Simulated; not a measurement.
# CH₃BrGe: one molecule under many settings, part 2 of 2

Gaussian basis; the settings change from run to run. Earlier steps stand in the parts before.

### 8 wB97X-V/def2-TZVPD

Options: charge -1, multiplicity 2, coordinates scaled by 1.12, the search for lower states set to off.

Input file in.yaml:

```yaml
crystal:
  periodic: [false, false, false]
  atoms:
    - {symbol: C, position_ang: [-0.478962, 0.446906, -0.303211]}
    - {symbol: Ge, position_ang: [0.191289, -0.399090, 1.640398]}
    - {symbol: Br, position_ang: [2.110518, -1.920888, 0.653828]}
    - {symbol: H, position_ang: [0.449781, 1.048496, -0.830123]}
    - {symbol: H, position_ang: [-1.422114, 1.210541, -0.149578]}
    - {symbol: H, position_ang: [-0.803360, -0.457644, -1.063058]}
basis:
  gaussian: {orbitals: def2-TZVPD}
total_charge: -1
magnetization: {spin_polarized: true, initial_magnetization: 1}
hamiltonian: {xc: {name: wB97X-V}}
scf: {lower_state_search: off}
output: {forces: true}
```

The run is started by

```
> dft run in.yaml --threads 2 --pin off --events-out ev --progress --plain --max-ram 20480MiB --backend cpu
```

The program printed:

```text
Functional definition: wB97X-V
  name "wB97X-V"
  cite "Mardirossian & Head-Gordon, Phys. Chem. Chem. Phys. 16, 9904 (2014) doi:10.1039/C3CP54374A"
  cite "Becke, J. Chem. Phys. 107, 8554 (1997) doi:10.1063/1.475007"
  cite "Vydrov & Van Voorhis, J. Chem. Phys. 133, 244103 (2010) doi:10.1063/1.3521275"
  parameter omega = 0.3/bohr
  parameter cx = 0.167
  parameter cx1 = 0.603
  parameter cx2 = 1.194
  parameter css0 = 0.556
  parameter css1 = -0.257
  parameter cos0 = 1.219
  parameter cos1 = -1.850
  parameter b = 6.0
  parameter c = 0.01
  exchange = spin_sum(e_x_unif_sr(omega)*poly(b97_u_x, 1 - cx, cx1, cx2)) + cx*exact_x_sr(omega) + exact_x_lr(omega)
  correlation = spin_sum(e_c_pw_same_spin*poly(b97_u_same, css0, css1))
      + integral(e_c_pw_opposite_spin*poly(b97_u_opposite, cos0, cos1)) + vv10(b, c)
these checks for a lower state are left out or cut short: stability, starts, cluster_reference, orbital_swaps, neighbouring_geometries, increment
1197 factors; their error is unknown
305 factors; integrals over basis functions are off by at most 6.3e-5 eV
mean field evaluation 1: about -127638.6995 eV, gradient 1.6e1 eV
mean field evaluation 2: about -127639.1275 eV, gradient 1.4e1 eV
mean field evaluation 4: about -127639.6305 eV, gradient 6.9e-1 eV
mean field evaluation 8: about -127639.9933 eV, gradient 2.7e-1 eV
mean field evaluation 16: about -127639.9935 eV, gradient 1.3e-4 eV
mean field -127639.99352446 eV, -4690.6832445288 hartree, gradient 4.6e-6 eV, S^2 0.754499; 0 other end points of the search recorded, 0 dependent functions left out
the calculation of the forces begins
reference -127639.99352234 eV, -4690.6832444512 hartree; 39, 38 occupied and 136, 137 virtual orbitals, 1197 factors
Total energy: -127639.99352234 eV, -4690.6832444512 hartree
Atom 0 at    -0.478962     0.446906    -0.303211 Å, force     0.054976     0.182488    -1.264170 eV/Å
Atom 1 at     0.191289    -0.399090     1.640398 Å, force    -0.203292     0.357508    -1.406910 eV/Å
Atom 2 at     2.110518    -1.920888     0.653828 Å, force    -0.413085     0.342989     0.111027 eV/Å
Atom 3 at     0.449781     1.048496    -0.830123 Å, force    -2.399259    -1.387369     1.204859 eV/Å
Atom 4 at    -1.422114     1.210541    -0.149578 Å, force     2.265030    -1.828654    -0.435147 eV/Å
Atom 5 at    -0.803360    -0.457644    -1.063058 Å, force     0.695630     2.333038     1.790340 eV/Å
Dipole moment:    -0.051706     0.038249     0.049719 e Å
Checks for a lower state left out: stability, starts, cluster_reference, orbital_swaps, neighbouring_geometries, increment
```

Wall time 14 s (2 threads of AMD EPYC 7R13, shared host); peak memory 0.7 GiB.

Largest force 3.022 eV/Å, ⟨S²⟩ 0.754.

### 9 wB97/6-31G

This run has high accuracy.

Input file in.yaml:

```yaml
crystal:
  periodic: [false, false, false]
  atoms:
    - {symbol: C, position_ang: [-0.427645, 0.399023, -0.270724]}
    - {symbol: Ge, position_ang: [0.170794, -0.356330, 1.464641]}
    - {symbol: Br, position_ang: [1.884391, -1.715078, 0.583775]}
    - {symbol: H, position_ang: [0.401590, 0.936157, -0.741181]}
    - {symbol: H, position_ang: [-1.269745, 1.080840, -0.133552]}
    - {symbol: H, position_ang: [-0.717286, -0.408611, -0.949159]}
basis:
  gaussian: {orbitals: 6-31G}
hamiltonian: {xc: {name: wB97}}
accuracy: high
output: {forces: true}
```

Launched as before.

The program printed:

```text
Functional definition: wB97
  name "wB97"
  cite "Chai & Head-Gordon, J. Chem. Phys. 128, 084106 (2008) doi:10.1063/1.2834918"
  cite "Becke, J. Chem. Phys. 107, 8554 (1997) doi:10.1063/1.475007"
  parameter omega = 0.4/bohr
  parameter cx1 = 1.13116
  parameter cx2 = -2.74915
  parameter cx3 = 12.0900
  parameter cx4 = -5.71642
  parameter css1 = -2.55352
  parameter css2 = 11.8926
  parameter css3 = -26.9452
  parameter css4 = 17.0927
  parameter cos1 = 3.99051
  parameter cos2 = -17.0066
  parameter cos3 = 1.07292
  parameter cos4 = 8.88211
  # The coefficients of nought are those of the uniform gas.
  exchange = spin_sum(e_x_unif_sr(omega)*poly(b97_u_x, 1, cx1, cx2, cx3, cx4)) + exact_x_lr(omega)
  correlation = spin_sum(e_c_pw_same_spin*poly(b97_u_same, 1, css1, css2, css3, css4))
      + integral(e_c_pw_opposite_spin*poly(b97_u_opposite, 1, cos1, cos2, cos3, cos4))
1340 factors; integrals over basis functions are off by at most 6.8e-9 eV
398 factors; integrals over basis functions are off by at most 1.7e-9 eV
mean field evaluation 1: about -127636.9235 eV, gradient 2.7e1 eV
mean field evaluation 2: about -127637.9821 eV, gradient 2.1e1 eV
mean field evaluation 4: about -127638.8768 eV, gradient 7.8e-1 eV
mean field evaluation 8: about -127638.8833 eV, gradient 1.5e-2 eV
mean field evaluation 16: about -127638.8833 eV, gradient 6.5e-6 eV
mean field -127638.88331518 eV, -4690.6424450903 hartree, gradient 5.3e-8 eV, S^2 0.000000; 0 other end points of the search recorded, 0 dependent functions left out
the calculation of the forces begins
reference -127638.88331444 eV, -4690.6424450633 hartree; 38, 38 occupied and 35, 35 virtual orbitals, 1340 factors
Total energy: -127638.88331444 eV, -4690.6424450633 hartree
Atom 0 at    -0.427645     0.399023    -0.270724 Å, force     0.131521    -0.147910     0.308262 eV/Å
Atom 1 at     0.170794    -0.356330     1.464641 Å, force    -0.728135     0.581489     0.304685 eV/Å
Atom 2 at     1.884391    -1.715078     0.583775 Å, force     0.671062    -0.529553    -0.354826 eV/Å
Atom 3 at     0.401590     0.936157    -0.741181 Å, force     0.048627     0.084723    -0.113664 eV/Å
Atom 4 at    -1.269745     1.080840    -0.133552 Å, force    -0.064522     0.054147    -0.015003 eV/Å
Atom 5 at    -0.717286    -0.408611    -0.949159 Å, force    -0.058553    -0.042896    -0.129454 eV/Å
Dipole moment:    -0.511533     0.442042     0.001233 e Å
```

Wall time 11 s (2 threads of AMD EPYC 7R13, shared host).

Largest force 0.980 eV/Å, dipole 3.25 D.

### 10 CCSD/def2-TZVPD

Set apart from the defaults: charge +1, multiplicity 2, correlated electrons set to all, high accuracy.

Changes to in.yaml since step 9:

```diff
@@ -10,5 +10,7 @@
 basis:
-  gaussian: {orbitals: 6-31G}
-hamiltonian: {xc: {name: wB97}}
+  gaussian: {orbitals: def2-TZVPD}
+total_charge: 1
+magnetization: {spin_polarized: true, initial_magnetization: 1}
+hamiltonian: {xc: {name: HF}}
+correlation: {method: ccsd, electrons: all}
 accuracy: high
-output: {forces: true}
```

The run is started by

```
> dft run in.yaml --threads 2 --pin off --events-out ev --progress --plain --max-ram 20480MiB --backend cuda --devices 0, --max-vram 18GiB
```

The program printed:

```text
Functional definition: HF
  name "HF"
  cite "Fock, Z. Phys. 61, 126 (1930) doi:10.1007/BF01340294"
  parent pbe
  exchange = exact_x
  correlation = 0
2672 factors; integrals over basis functions are off by at most 4.5e-9 eV
mean field evaluation 1: about -127538.9683 eV, gradient 2.8e1 eV
mean field evaluation 2: about -127538.9745 eV, gradient 2.8e1 eV
mean field evaluation 4: about -127543.6643 eV, gradient 3.2e0 eV
mean field evaluation 8: about -127543.7820 eV, gradient 2.4e-1 eV
mean field evaluation 16: about -127543.7859 eV, gradient 2.0e-8 eV
mean field evaluation 32: about -127543.7785 eV, gradient 6.0e-1 eV
mean field evaluation 64: about -127542.2462 eV, gradient 1.4e-1 eV
mean field evaluation 96: about -127543.1542 eV, gradient 2.3e0 eV
mean field evaluation 128: about -127535.7103 eV, gradient 8.2e0 eV
mean field evaluation 160: about -127541.3135 eV, gradient 6.7e-1 eV
mean field evaluation 192: about -127540.7543 eV, gradient 4.9e-1 eV
mean field evaluation 224: about -127540.9238 eV, gradient 3.0e-3 eV
mean field -127543.78586555 eV, -4687.1476782758 hartree, gradient 2.0e-8 eV, S^2 0.783505; 8 other end points of the search recorded, 0 dependent functions left out
determinant -127543.78586555 eV, -4687.1476782758 hartree, with singles and doubles -127567.82934349 eV, -4688.0312597931 hartree
determinant -127542.24778067 eV, -4687.0911546990 hartree, with singles and doubles -127566.18798225 eV, -4687.9709408800 hartree
determinant -127541.35272326 eV, -4687.0582619461 hartree, with singles and doubles -127564.87677746 eV, -4687.9227549926 hartree
determinant -127540.58588777 eV, -4687.0300812616 hartree, with singles and doubles -127564.03142872 eV, -4687.8916889994 hartree
reference -127543.78586555 eV, -4687.1476782758 hartree; 38, 37 occupied and 137, 138 virtual orbitals, 2672 factors
second order -24.17486467 eV of doubles, -0.00000000 eV of singles
cycle   1  -23.98584381 eV  change   -9.9e-1 eV  update   2.3e-2
cycle   2  -24.01850764 eV  change   -3.3e-2 eV  update   7.1e-3
cycle   3  -24.01771295 eV  change    7.9e-4 eV  update   5.1e-3
cycle   4  -24.02132264 eV  change   -3.6e-3 eV  update   3.5e-3
cycle   5  -24.02290600 eV  change   -1.6e-3 eV  update   2.5e-3
cycle   6  -24.02358351 eV  change   -6.8e-4 eV  update   1.1e-3
cycle   7  -24.02429032 eV  change   -7.1e-4 eV  update   5.9e-4
cycle   8  -24.02413914 eV  change    1.5e-4 eV  update   3.1e-4
cycle   9  -24.02408421 eV  change    5.5e-5 eV  update   1.8e-4
cycle  10  -24.02408981 eV  change   -5.6e-6 eV  update   8.2e-5
cycle  11  -24.02410887 eV  change   -1.9e-5 eV  update   5.7e-5
cycle  12  -24.02412399 eV  change   -1.5e-5 eV  update   2.7e-5
cycle  13  -24.02413849 eV  change   -1.4e-5 eV  update   1.3e-5
cycle  14  -24.02413092 eV  change    7.6e-6 eV  update   5.1e-6
cycle  15  -24.02413201 eV  change   -1.1e-6 eV  update   2.2e-6
cycle  16  -24.02413164 eV  change    3.7e-7 eV  update   9.0e-7
cycle  17  -24.02413135 eV  change    2.9e-7 eV  update   4.2e-7
cycle  18  -24.02413153 eV  change   -1.8e-7 eV  update   1.8e-7
cycle  19  -24.02414153 eV  change   -1.0e-5 eV  update   5.0e-7
cycle  20  -24.02414297 eV  change   -1.4e-6 eV  update   1.7e-7
cycle  21  -24.02414338 eV  change   -4.1e-7 eV  update   6.6e-8
cycle  22  -24.02414344 eV  change   -5.7e-8 eV  update   2.9e-8
cycle  23  -24.02414341 eV  change    2.7e-8 eV  update   1.2e-8
cycle  24  -24.02414341 eV  change    2.7e-9 eV  update   7.1e-9
Total energy: -127567.81000896 eV, -4688.0305492620 hartree
```

It took 35 s on 1 × H100 (card shared with other runs) with 2 threads of AMD EPYC 7R13, shared host; peak host memory 1.9 GiB.

⟨S²⟩ 0.784, T1 0.014.

### 11 The runs in one table

```
               level  charge  multiplicity  geometry  functions  energy (eV)   time
     PBE0/def2-TZVPD      -1             2   relaxed        175  -127636.285   21 s
PBE-QIDH/aug-pcseg-2       0             1   relaxed        233  -127617.873   60 s
       BHLYP/cc-pVTZ       0             1    shaken        158  -127651.460    2 s
         PBE/cc-pVDZ       0             1    shaken         83  -127628.030  1.8 s
PBE-QIDH/def2-mTZVPP       0             1   relaxed        106  -127616.264  3.3 s
  revPBE/def2-mTZVPP       0             1    shaken        106  -127639.515  1.7 s
  wB97X-V/def2-TZVPD      -1             2    scaled        175  -127639.994   14 s
          wB97/6-31G       0             1   relaxed         73  -127638.883   11 s
     CCSD/def2-TZVPD       1             2   relaxed        175  -127567.810   35 s
```

### 12 Outcome

What follows sums up all 2 parts.

```
                                         quantity                       value
                                             runs                           9
                                         quickest   revPBE/def2-mTZVPP, 1.7 s
                                          slowest  PBE-QIDH/aug-pcseg-2, 60 s
spread of total energies, same state and geometry                     22.6 eV
                  dipole, same state and geometry              2.36 to 3.25 D
```

**Reading.** PBE-QIDH/aug-pcseg-2 took 36 times as long as revPBE/def2-mTZVPP. The jobs differ in tasks and options as well as level. Total energies at one charge and spin differ by 23 eV between levels, so only differences within one level mean anything. At the PBE0-D4/def2-TZVP geometry and in the same state, runs without warnings or point charges leave forces up to 0.98 eV/Å (wB97/6-31G), against 5.1 eV/Å where the atoms were moved.
